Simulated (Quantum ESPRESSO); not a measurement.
The system is MoRh.

```xyz
2
Lattice="2.7954 0.0000 0.0000 -1.3977 2.4209 0.0000 0.0000 0.0000 4.4374" Properties=species:S:1:pos:R:3 pbc="T T T"
Rh    0.0000    1.6139    0.0000
Mo    0.0000    0.0000    2.2187
```

The cell comes from a database or a generator and needn't be the stable form of this composition.

* Program: Quantum ESPRESSO 7.5
* Task: Wannier functions
* Functional: PBEsol
* Potentials or basis: GBRV 1.5 PBEsol
* Cutoff: 612 eV
* Density cutoff: 4898 eV
* k mesh: 9 × 9 × 5
* Occupations: fermi-dirac, width 0.05 eV
* Spin: no spin polarisation
* Iterations: 0
* Mixing beta: 0.5
* Most SCF iterations: 120
* SCF threshold: 4e-10 Ry
* k mesh for the Wannier functions: 7 × 7 × 4
* Projections: Rh spd, Mo spd

Start: atomic projections with disentanglement, frozen window up to 1.0 eV over the reference level; the lowest 7 bands are left out; no minimisation of the spread. The reference level is the Fermi level, or the middle of the gap.

With atomic projections with disentanglement, how many functions result, how localised are they, and how well do they interpolate the bands?

18 functions with spreads from 0.73 to 19.81 Å², 70.3 Å² in all; they miss the direct bands by 156 meV (root mean square).

Wannier functions:
| function | nearest atom | distance (Å) | spread (Å²) | on-site energy from the reference level (eV) |
| --- | --- | --- | --- | --- |
| 1 | 1 Rh | 0.04 | 2.77 | 6.66 |
| 2 | 1 Rh | 0.23 | 2.97 | 11.19 |
| 3 | 1 Rh | 0.16 | 3.36 | 12.25 |
| 4 | 1 Rh | 0.51 | 3.74 | 12.50 |
| 5 | 1 Rh | 0.01 | 0.75 | -2.04 |
| 6 | 1 Rh | 0.03 | 0.82 | -2.04 |
| 7 | 1 Rh | 0.02 | 0.82 | -2.06 |
| 8 | 1 Rh | 0.02 | 0.74 | -1.83 |
| 9 | 1 Rh | 0.02 | 0.73 | -1.82 |
| 10 | 2 Mo | 0.09 | 3.76 | 9.71 |
| 11 | 2 Mo | 0.23 | 10.65 | 16.10 |
| 12 | 2 Mo | 0.79 | 15.36 | 14.25 |
| 13 | 2 Mo | 0.40 | 19.81 | 14.37 |
| 14 | 2 Mo | 0.02 | 0.83 | 1.48 |
| 15 | 2 Mo | 0.04 | 0.81 | 1.69 |
| 16 | 2 Mo | 0.03 | 0.79 | 1.78 |
| 17 | 2 Mo | 0.04 | 0.80 | 1.88 |
| 18 | 2 Mo | 0.04 | 0.79 | 1.92 |

Parts of the spread (Å²): invariant 15.93, diagonal 31.278, off-diagonal 23.07, total 70.28. Against the direct bands the interpolation misses by 156 meV (root mean square) and 956 meV at most, for states up to 1 eV over the reference level.

The Quantum ESPRESSO run behind this (2 atoms in its input) took 4.5 min of wall time on one thread of Intel Xeon Platinum 8259CL (Skylake/Cascade Lake). The host was shared with other jobs.
